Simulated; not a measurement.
# ZrIr: response to strain

ZrIr is deformed so: xy engineering shear strain of +1 %. What stress and forces result, by LAPW, PAW and all-electron datasets made for the crystal?

Program: an electronic-structure code. Level of theory: DFT PBE, scalar-relativistic. These are calculated values, not measurements.

## (1) The starting structure

Symmetry: Pm-3m, No. 221, cubic system. Conventional cell: a = 3.318 Å, b = 3.318 Å, c = 3.318 Å, α = 90.00°, β = 90.00°, γ = 90.00°. Zr (site symmetry m-3m) has 8 Ir at 2.87 Å as nearest neighbours. Ir (site symmetry m-3m) has 8 Zr at 2.87 Å as nearest neighbours.

Coordinates:

```
Zr Ir
1.0
     3.31800    0.00000    0.00000
     0.00000    3.31800    0.00000
     0.00000    0.00000    3.31800
Zr Ir
1 1
Cartesian
  1.6590 1.6590 1.6590
  0.0000 0.0000 0.0000
```

Atoms are numbered in the order of the input: Zr1, Ir2.

## (2) The deformed structure

Space group Pm-3m before, Cmmm after.

## (3) All-electron LAPW

input.yaml reads:

```yaml
crystal:
  lattice:
    - [3.318, 0.01659, 0.0]
    - [0.01659, 3.318, 0.0]
    - [0.0, 0.0, 3.318]
  atoms:
    - { symbol: Zr, position: [0.5, 0.5, 0.5] }
    - { symbol: Ir, position: [0.0, 0.0, 0.0] }
kpoints:
  mp_grid: { grid: [10, 10, 10] }
scf:
  occupations: { method: fermi_dirac, width: 0.05 }
hamiltonian:
  xc: pbe
  pseudopotentials: { kind: all_electron, lapw: { basis_error: 0.00025 } }
output:
  forces: true
  stress: true
  eigenvalues: true
```

On the command line:

```console
dft run input.yaml --threads 1 --pin off --max-ram 2048MiB --backend cpu --events-out ev --progress --plain --runs-dir out
```

What it wrote (excerpt; [...] marks lines left out):

```text
LAPW: plane waves up to 8.317 Å⁻¹, error target 2.5e-4 eV per atom; small_component_spin mean_spin; Zr in spheres of 1.380 Å, 30 of its electrons in bands, Dirac shells []; Ir in spheres of 1.484 Å, 41 of its electrons in bands, Dirac shells []
[...]
Pseudopotentials: kind: all_electron
Pseudopotential: Zr, LAPW, valence charge 30, Koelling and Harmon's equation, gaussian nucleus
Pseudopotential: Ir, LAPW, valence charge 41, Koelling and Harmon's equation, gaussian nucleus
Functional definition: PBE
[...]
Crystal: 2 atoms, lattice volume = 36.527 Å³
Basis set: ecut = 263.5571497872807 eV, 365 PW (Γ), exchange–correlation at level 2
Bands: 43, of which v1, the nominal top of the filled ones, is band 36 counted from 1 (35 counted from 0)
Symmetry: 8 space group operations
Space group: Cmmm (ITA 65), of the structure as read, at distance tolerance 3.3e-5 Å
k-points: 186 of 1000
[...]
SCF iter   1: F=—  HF=-582955.030372 eV  |F-HF|=—  |Δ(HF+E_count)|=         —  Δρ=3.80e-2  dr2=1.08e0  ethr=1.53e-3  ⟨swp⟩=2.0  Hψ=48551  notcnv=0
[...]
the basis was enlarged: its passes take 1.5 MiB over the memory plan, 1 of 1 planned eigensolver slots
[...]
SCF iter  11: F=-582954.667254 eV  HF=-582954.667254 eV  |F-HF|=7.45e-9  |Δ(HF+E_count)|=   5.36e-8  Δρ=3.27e-6  dr2=5.26e-9  ethr=3.27e-10  ⟨swp⟩=2.0  Hψ=23836  notcnv=0
[...]
SCF converged after 11 iterations
Free energy (F): -582954.667254 eV
[...]
E sigma→0 (E₀):  -582954.658496 eV
Entropy (-TS):   -0.017516 eV (-8.758 meV/atom)
Fermi energy:    22.633519 eV
[...]
--- Forces (eV/Å), atoms counted from 1 ---
  atom   1  Zr    -0.00000000     0.00000000     0.00000000
  atom   2  Ir    -0.00000000     0.00000000     0.00000000
[...]
--- Stress (GPa, compression-positive) ---
       -2.141105      -0.535536       0.000000
       -0.535536      -2.141105      -0.000000
        0.000000      -0.000000      -2.149211
  P = ⅓ Tr σ = -2.1438 GPa (-21.438 kbar)
--- Band table (eV; the first three rows and the last of 186) ---
[...]
```

It took 1.8 min on 1 thread of Arm Neoverse V1, shared host; peak memory 0.93 GiB.

This run gives: pressure -2.14 GPa; no gap.

## (4) PAW with frozen cores

input.yaml, as its differences from that of step 3:

```diff
@@ -14,3 +14,3 @@
   xc: pbe
-  pseudopotentials: { kind: all_electron, lapw: { basis_error: 0.00025 } }
+  pseudopotentials: { kind: paw }
 output:
@@ -19 +19,2 @@
   eigenvalues: true
+  efg: { contact_densities: true }
```

On the command line:

```console
dft run input.yaml --threads 1 --pin off --max-ram 2048MiB --backend cpu --events-out ev --progress --plain --runs-dir out
```

What it wrote (excerpt; [...] marks lines left out):

```text
Zr, Ir: output.efg is read without spin–orbit coupling, which moves field gradients at and beside such atoms by some per cent and up to a factor of two; PAW files take it under magnetization.noncollinear and magnetization.spin_orbit
[...]
Pseudopotentials: kind: paw
Pseudopotential: Zr, paw, valence charge 12, recommended cutoff 420 eV (normal)
Pseudopotential: Ir, paw, valence charge 17, recommended cutoff 420 eV (normal)
[... 1 set-up line as earlier in the session ...]
[...]
Crystal: 2 atoms, lattice volume = 36.527 Å³
Basis set: ecut = 420 eV, 739 PW (Γ), exchange–correlation on 48×48×48 points (8 copies of the dense FFT grid, shifted against one another)
Bands: 19, of which v1, the nominal top of the filled ones, is band 15 counted from 1 (14 counted from 0)
[... 2 set-up lines as earlier in the session ...]
k-points: 186 of 1000
[...]
  atom   1  Zr     0.00000000    -0.00000000    -0.00000000
  atom   2  Ir     0.00000000     0.00000000     0.00000000
[...]
--- Stress (GPa, compression-positive) ---
       -2.135527      -0.535611       0.000000
       -0.535611      -2.135527      -0.000000
        0.000000      -0.000000      -2.143424
  P = ⅓ Tr σ = -2.1382 GPa (-21.382 kbar)
--- PAW observables at the nuclei: V_zz in 10²¹ V/m², potentials from the cell's mean, atoms counted from 1 ---
  atom   1  Zr V_zz =    -0.137258   η = 0.9329   by run symmetry: allowed
            electrostatic potential = -5934.496985 V   contact ρ = 490531.877538 e/Å³
  atom   2  Ir V_zz =    -0.691061   η = 0.9391   by run symmetry: allowed
            electrostatic potential = -15789.432731 V   contact ρ = 11166248.565078 e/Å³
--- Band table (eV; the first three rows and the last of 186) ---
  k-point 0: bands = ["-73.0704", "-30.3021", "-29.9553", "-29.9509", "-29.9464", "-8.1564", "-8.1535", "-8.1507", "10.9452", "13.7738", "13.7749", "16.6600", "16.7109", "16.7637", "20.3865", "20.3878", "23.2293", "23.2863", "23.3468"]
[...]
```

Wall time 8.1 s (1 thread of Arm Neoverse V1, shared host); peak memory 0.46 GiB.

This run gives: pressure -2.14 GPa; no gap; Vzz Zr1 -0.14 (η = 0.93), Ir2 -0.69 (η = 0.94) (10²¹ V/m²).

## (5) Datasets made for this crystal

input.yaml, as its differences from that of step 4:

```diff
@@ -14,3 +14,3 @@
   xc: pbe
-  pseudopotentials: { kind: paw }
+  pseudopotentials: { kind: all_electron, datasets: crystal }
 output:
```

On the command line:

```console
dft run input.yaml --threads 1 --pin off --max-ram 2048MiB --backend cpu --events-out ev --progress --plain --runs-dir out
```

What it wrote (excerpt; [...] marks lines left out):

```text
[...]
band count auto-derived: 21 (N_el = 29.0; filled up to band 15; 19 by the electrons, moments and atoms)
Zr, Ir: output.efg is read without spin–orbit coupling, which moves field gradients at and beside such atoms by some per cent and up to a factor of two; PAW files take it under magnetization.noncollinear and magnetization.spin_orbit
[...]
[... 1 set-up line as earlier in the session ...]
Pseudopotential: Zr, paw, valence charge 12, recommended cutoff 260 eV (normal), Koelling and Harmon's equation, gaussian nucleus
Pseudopotential: Ir, paw, valence charge 17, recommended cutoff 260 eV (normal), Koelling and Harmon's equation, gaussian nucleus
[... 1 set-up line as earlier in the session ...]
[...]
Crystal: 2 atoms, lattice volume = 36.527 Å³
Basis set: ecut = 260 eV, 353 PW (Γ), exchange–correlation on 36×36×36 points (8 copies of the dense FFT grid, shifted against one another)
[...]
  atom   1  Zr     0.00000000    -0.00000000    -0.00000000
  atom   2  Ir     0.00000000     0.00000000     0.00000000
[...]
--- Stress (GPa, compression-positive) ---
       -2.138416      -0.535659       0.000000
       -0.535659      -2.138416      -0.000000
        0.000000      -0.000000      -2.146762
  P = ⅓ Tr σ = -2.1412 GPa (-21.412 kbar)
--- PAW observables at the nuclei: V_zz in 10²¹ V/m², potentials from the cell's mean, atoms counted from 1 ---
  atom   1  Zr V_zz =    -0.138511   η = 0.9446   by run symmetry: allowed
            electrostatic potential = -5934.485032 V   contact ρ = 490598.680590 e/Å³
  atom   2  Ir V_zz =    -0.691529   η = 0.9406   by run symmetry: allowed
            electrostatic potential = -15789.411374 V   contact ρ = 11160065.301779 e/Å³
--- Band table (eV; the first three rows and the last of 186) ---
  k-point 0: bands = ["-69.5633", "-26.7838", "-26.4412", "-26.4370", "-26.4328", "-4.6387", "-4.6358", "-4.6330", "14.4650", "17.2928", "17.2938", "20.1783", "20.2291", "20.2818", "23.9049", "23.9063", "26.7482", "26.8052", "26.8658"]
[...]
```

It took 25 s on 1 thread of Arm Neoverse V1, shared host; peak memory 0.67 GiB.

In short: pressure -2.14 GPa; no gap; Vzz Zr1 -0.14 (η = 0.94), Ir2 -0.69 (η = 0.94) (10²¹ V/m²).

## (6) Side by side

Stress (GPa, compression positive):

```
          method     xx     yy     zz    yz    xz     xy
            LAPW  -2.14  -2.14  -2.15  0.00  0.00  -0.54
             PAW  -2.14  -2.14  -2.14  0.00  0.00  -0.54
crystal datasets  -2.14  -2.14  -2.15  0.00  0.00  -0.54
```

| method | pressure (GPa) | Vzz Zr1 (10²¹ V/m²) | Vzz Ir2 (10²¹ V/m²) | SCF cycles, all passes | time |
| --- | --- | --- | --- | --- | --- |
| LAPW | -2.14 | – | – | 11 | 1.8 min |
| PAW | -2.14 | -0.14 | -0.69 | 6 | 8.1 s |
| crystal datasets | -2.14 | -0.14 | -0.69 | 9 | 25 s |

## (7) What came out

| quantity | value |
| --- | --- |
| pressure | LAPW -2.14, PAW -2.14, crystal datasets -2.14 GPa |
| largest shear or deviatoric stress (LAPW) | 0.54 GPa |

What this shows: The largest part of the stress beyond the pressure is 0.54 GPa in size, in the xy component; the atoms are carried along and not relaxed. No run of the undeformed cell stands beside it, so the pressure holds what the given cell had before the change. PAW: stress within 0.01 GPa of LAPW. Crystal datasets: stress within 0.01 GPa of LAPW. Spin-orbit coupling is left out, though the cell holds Ir; in elements this heavy it can shift bands and gaps by tenths of an eV.
